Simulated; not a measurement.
# BP: response to strain

Aim: deform BP (equal xx and yy strain of -1 %) and compute stress, forces and field gradients with LAPW, PAW and all-electron datasets made for the crystal.

Program: an electronic-structure code. Level of theory: DFT LDA, scalar-relativistic. These are calculated values, not measurements.

## (1) The structure to begin with

The structure is cubic, space group F-43m (No. 216). The conventional cell has a = 4.538 Å, b = 4.538 Å, c = 4.538 Å, α = 90.00°, β = 90.00°, γ = 90.00°. B (site symmetry -43m) has 4 P at 1.97 Å as nearest neighbours. Around P (site symmetry -43m) lie 4 B at 1.97 Å.

Coordinates:

```xyz
2
Lattice="0.0000 2.2690 2.2690 2.2690 0.0000 2.2690 2.2690 2.2690 0.0000" Properties=species:S:1:pos:R:3 pbc="T T T"
B     0.0000    0.0000    0.0000
P     3.4035    3.4035    3.4035
```

Atoms are numbered in the order of the input: B1, P2.

## (2) The deformed structure

Space group F-43m before, I-4m2 after.

## (3) LAPW, all electrons

File input.yaml:

```yaml
crystal:
  lattice:
    - [0.0, 2.24631, 2.269]
    - [2.24631, 0.0, 2.269]
    - [2.24631, 2.24631, 0.0]
  atoms:
    - { symbol: B, position: [0.0, 0.0, 0.0] }
    - { symbol: P, position: [0.75, 0.75, 0.75] }
kpoints:
  mp_grid: { grid: [15, 15, 15] }
  band_path:
    path:
      - [0.0, 0.0, 0.0]
      - [0.5, 0.0, 0.5]
      - [0.75, 0.25, 0.5]
      - [0.5, 0.5, 0.5]
      - [0.0, 0.0, 0.0]
      - [0.5, 0.5, 0.0]
      - [0.6274875, 0.6274875, 0.254975]
      - [0.3725125, 0.3725125, 0.745025]
      - [0.0, 0.0, 0.0]
    npoints: 5
scf:
  occupations: { method: fermi_dirac, width: 0.05 }
hamiltonian:
  xc: lda
  pseudopotentials: { kind: all_electron, lapw: { basis_error: 0.001 } }
output:
  forces: true
  stress: true
  eigenvalues: true
```

Command:

```
$ dft run input.yaml --threads 1 --pin off --max-ram 3072MiB --backend cpu --events-out ev --progress --plain --runs-dir out
```

Standard output (excerpt; [...] marks lines left out):

```text
LAPW: plane waves up to 8.692 Å⁻¹, error target 1.0e-3 eV per atom; small_component_spin mean_spin; B in spheres of 0.903 Å, 5 of its electrons in bands, Dirac shells []; P in spheres of 1.049 Å, 13 of its electrons in bands, Dirac shells []
[...]
Pseudopotentials: kind: all_electron
Pseudopotential: B, LAPW, valence charge 5, Koelling and Harmon's equation, gaussian nucleus
Pseudopotential: P, LAPW, valence charge 13, Koelling and Harmon's equation, gaussian nucleus
Functional definition: SPW92
[...]
Crystal: 2 atoms, lattice volume = 22.898 Å³
Basis set: ecut = 287.8656767079484 eV, 259 PW (Γ), exchange–correlation at level 2
Bands: 13, of which v1, the nominal top of the filled ones, is band 9 counted from 1 (8 counted from 0)
Symmetry: 8 space group operations
Space group: I-4m2 (ITA 119), of the structure as read, at distance tolerance 2.8e-5 Å
k-points: 288 of 3375 (time reversal used)
[...]
SCF iter   1: F=—  HF=-9951.158099 eV  |F-HF|=—  |Δ(HF+E_count)|=         —  Δρ=9.14e-2  dr2=2.16e0  ethr=1.20e-2  ⟨swp⟩=2.0  Hψ=27905  notcnv=0
[...]
the basis was enlarged: its passes take 51.4 KiB over the memory plan, 1 of 1 planned eigensolver slots
[...]
SCF iter   6: F=-9950.320505 eV  HF=-9950.320505 eV  |F-HF|=4.11e-10  |Δ(HF+E_count)|=   6.03e-8  Δρ=9.48e-6  dr2=9.69e-9  ethr=1.29e-8  ⟨swp⟩=2.4  Hψ=9353  notcnv=0
[...]
NSCF: frozen V_eff on 41 k-points
SCF converged after 6 iterations
Free energy (F): -9950.320505 eV
[...]
E sigma→0 (E₀):  -9950.320505 eV
Entropy (-TS):   -0.000000 eV (-0.000 meV/atom)
Fermi energy:    10.854484 eV
[...]
--- Forces (eV/Å), atoms counted from 1 ---
  atom   1  B      0.00000000     0.00000000     0.00000000
  atom   2  P     -0.00000000    -0.00000000    -0.00000000
[...]
--- Stress (GPa, compression-positive) ---
       -1.071370      -0.000000      -0.000000
       -0.000000      -1.071370      -0.000000
       -0.000000      -0.000000      -3.840554
  P = ⅓ Tr σ = -1.9944 GPa (-19.944 kbar)
--- Band table (eV; the first three rows and the last of 288) ---
  k-point 0: bands = ["-160.4074", "-157.0404", "-108.3818", "-108.3818", "-108.3809", "-5.2837", "10.2228", "10.3229", "10.3229", "13.6810", "13.6810", "13.7359", "17.9481"]
[...]
```

Wall time 35 s (1 thread of Arm Neoverse V2, shared host); peak memory 0.41 GiB.

Result: pressure -1.99 GPa; gap 1.09 eV, indirect from Γ to Γ–X.

## (4) PAW with frozen cores

File input.yaml:

```yaml
crystal:
  lattice:
    - [0.0, 2.24631, 2.269]
    - [2.24631, 0.0, 2.269]
    - [2.24631, 2.24631, 0.0]
  atoms:
    - { symbol: B, position: [0.0, 0.0, 0.0] }
    - { symbol: P, position: [0.75, 0.75, 0.75] }
kpoints:
  mp_grid: { grid: [15, 15, 15] }
scf:
  occupations: { method: fermi_dirac, width: 0.05 }
hamiltonian:
  xc: lda
  pseudopotentials: { kind: paw }
output:
  forces: true
  stress: true
  eigenvalues: true
  efg: { contact_densities: true }
```

Command:

```
$ dft run input.yaml --threads 1 --pin off --max-ram 3072MiB --backend cpu --events-out ev --progress --plain --runs-dir out
```

Standard output (excerpt; [...] marks lines left out):

```text
[...]
Pseudopotentials: kind: paw
Pseudopotential: B, paw, valence charge 3, recommended cutoff 420 eV (normal)
Pseudopotential: P, paw, valence charge 5, recommended cutoff 420 eV (normal)
Functional definition: SPW92
[...]
Crystal: 2 atoms, lattice volume = 22.898 Å³
Basis set: ecut = 420 eV, 459 PW (Γ)
Bands: 8, of which v1, the nominal top of the filled ones, is band 4 counted from 1 (3 counted from 0)
Symmetry: 8 space group operations
Space group: I-4m2 (ITA 119), of the structure as read, at distance tolerance 2.8e-5 Å
k-points: 288 of 3375 (time reversal used)
[...]
SCF iter   1: F=—  HF=-876.636192 eV  |F-HF|=—  |Δ(HF+E_count)|=         —  Δρ=5.36e-3  dr2=5.22e-3  ethr=1.77e-3  ⟨swp⟩=6.1  Hψ=21590  notcnv=0
[...]
SCF iter   6: F=-876.635045 eV  HF=-876.635045 eV  |F-HF|=1.87e-8  |Δ(HF+E_count)|=   1.43e-7  Δρ=9.90e-6  dr2=2.64e-8  ethr=1.25e-9  ⟨swp⟩=4.2  Hψ=13832  notcnv=0
[...]
Entropy (-TS):   -0.000000 eV (-0.000 meV/atom)
Fermi energy:    9.894299 eV
[...]
--- Forces (eV/Å), atoms counted from 1 ---
  atom   1  B      0.00000000    -0.00000000     0.00000000
  atom   2  P      0.00000000    -0.00000000    -0.00000000
[...]
--- Stress (GPa, compression-positive) ---
       -1.055249       0.000000      -0.000000
        0.000000      -1.055249      -0.000000
       -0.000000      -0.000000      -3.822947
  P = ⅓ Tr σ = -1.9778 GPa (-19.778 kbar)
--- PAW observables at the nuclei: V_zz in 10²¹ V/m², potentials from the cell's mean, atoms counted from 1 ---
  atom   1  B  V_zz =    +0.012511   η = 0.0000   by run symmetry: allowed
            electrostatic potential = -326.531224 V   contact ρ = 475.357122 e/Å³
  atom   2  P  V_zz =    +0.050939   η = 0.0000   by run symmetry: allowed
            electrostatic potential = -1496.157388 V   contact ρ = 15875.562954 e/Å³
--- Band table (eV; the first three rows and the last of 288) ---
  k-point 0: bands = ["-6.2435", "9.2634", "9.3635", "9.3635", "12.7204", "12.7204", "12.7754", "16.9868"]
[...]
```

Run time: 6.4 s. Hardware: 1 thread of Arm Neoverse V2, shared host; peak memory 0.36 GiB.

Read from it: pressure -1.98 GPa; gap on the k mesh 1.09 eV (an odd mesh misses the zone boundary); Vzz B1 0.01 (η = 0.00), P2 0.05 (η = 0.00) (10²¹ V/m²).

## (5) All-electron PAW on datasets made for the crystal

input.yaml, as its differences from that of step 4:

```diff
@@ -14,3 +14,3 @@
   xc: lda
-  pseudopotentials: { kind: paw }
+  pseudopotentials: { kind: all_electron, datasets: crystal }
 output:
```

Command:

```
$ dft run input.yaml --threads 1 --pin off --max-ram 3072MiB --backend cpu --events-out ev --progress --plain --runs-dir out
```

Standard output (excerpt; [...] marks lines left out):

```text
[...]
Pseudopotentials: kind: all_electron
Pseudopotential: B, paw, valence charge 3, recommended cutoff 300 eV (normal), Koelling and Harmon's equation, gaussian nucleus
Pseudopotential: P, paw, valence charge 13, recommended cutoff 300 eV (normal), Koelling and Harmon's equation, gaussian nucleus
Functional definition: SPW92
[...]
Crystal: 2 atoms, lattice volume = 22.898 Å³
Basis set: ecut = 300 eV, 283 PW (Γ)
Bands: 8, of which v1, the nominal top of the filled ones, is band 4 counted from 1 (3 counted from 0)
Symmetry: 8 space group operations
Space group: I-4m2 (ITA 119), of the structure as read, at distance tolerance 2.8e-5 Å
k-points: 288 of 3375 (time reversal used)
[...]
SCF iter   1: F=—  HF=-9950.916170 eV  |F-HF|=—  |Δ(HF+E_count)|=         —  Δρ=9.69e-2  dr2=2.32e0  ethr=2.62e-2  ⟨swp⟩=2.1  Hψ=13720  notcnv=0
[...]
--- Forces (eV/Å), atoms counted from 1 ---
  atom   1  B      0.00000000    -0.00000000     0.00000000
  atom   2  P     -0.00000000     0.00000000    -0.00000000
[...]
--- Stress (GPa, compression-positive) ---
       -1.079575      -0.000000      -0.000000
       -0.000000      -1.079575      -0.000000
       -0.000000      -0.000000      -3.849964
  P = ⅓ Tr σ = -2.0030 GPa (-20.030 kbar)
  It holds what live shells' own plane waves past their cutoff add
--- PAW observables at the nuclei: V_zz in 10²¹ V/m², potentials from the cell's mean, atoms counted from 1 ---
  atom   1  B  V_zz =    +0.011018   η = 0.0000   by run symmetry: allowed
            electrostatic potential = -324.540528 V   contact ρ = 475.388130 e/Å³
  atom   2  P  V_zz =    +0.050340   η = 0.0000   by run symmetry: allowed
            electrostatic potential = -1492.843815 V   contact ρ = 15888.257398 e/Å³
--- Band table (eV; the first three rows and the last of 288) ---
  k-point 0: bands = ["-5.2836", "10.2227", "10.3228", "10.3228", "13.6809", "13.6809"]
[...]
```

It took 15 s on 1 thread of Arm Neoverse V2, shared host; peak memory 0.53 GiB.

Read from it: pressure -2.00 GPa; gap on the k mesh 1.09 eV (an odd mesh misses the zone boundary); Vzz B1 0.01 (η = 0.00), P2 0.05 (η = 0.00) (10²¹ V/m²).

## (6) Side by side

Stress (GPa, compression positive):

| method | xx | yy | zz | yz | xz | xy |
| --- | --- | --- | --- | --- | --- | --- |
| LAPW | -1.07 | -1.07 | -3.84 | 0.00 | 0.00 | 0.00 |
| PAW | -1.06 | -1.06 | -3.82 | 0.00 | 0.00 | 0.00 |
| crystal datasets | -1.08 | -1.08 | -3.85 | 0.00 | 0.00 | 0.00 |

| method | pressure (GPa) | gap on the k mesh (eV) | Vzz B1 (10²¹ V/m²) | Vzz P2 (10²¹ V/m²) | SCF cycles, all passes |
| --- | --- | --- | --- | --- | --- |
| LAPW | -1.99 | 1.09 | – | – | 6 |
| PAW | -1.98 | 1.09 | 0.01 | 0.05 | 6 |
| crystal datasets | -2.00 | 1.09 | 0.01 | 0.05 | 7 |

## (7) Outcome

```
                                 quantity                                              value
                                 pressure  LAPW -1.99, PAW -1.98, crystal datasets -2.00 GPa
largest shear or deviatoric stress (LAPW)                                           1.85 GPa
```

What this shows: The largest part of the stress beyond the pressure is 1.85 GPa in size, in the zz component; the atoms are carried along and not relaxed. No run of the undeformed cell stands beside it, so the pressure holds what the given cell had before the change. PAW: stress within 0.02 GPa of LAPW. Crystal datasets: stress within 0.01 GPa of LAPW.
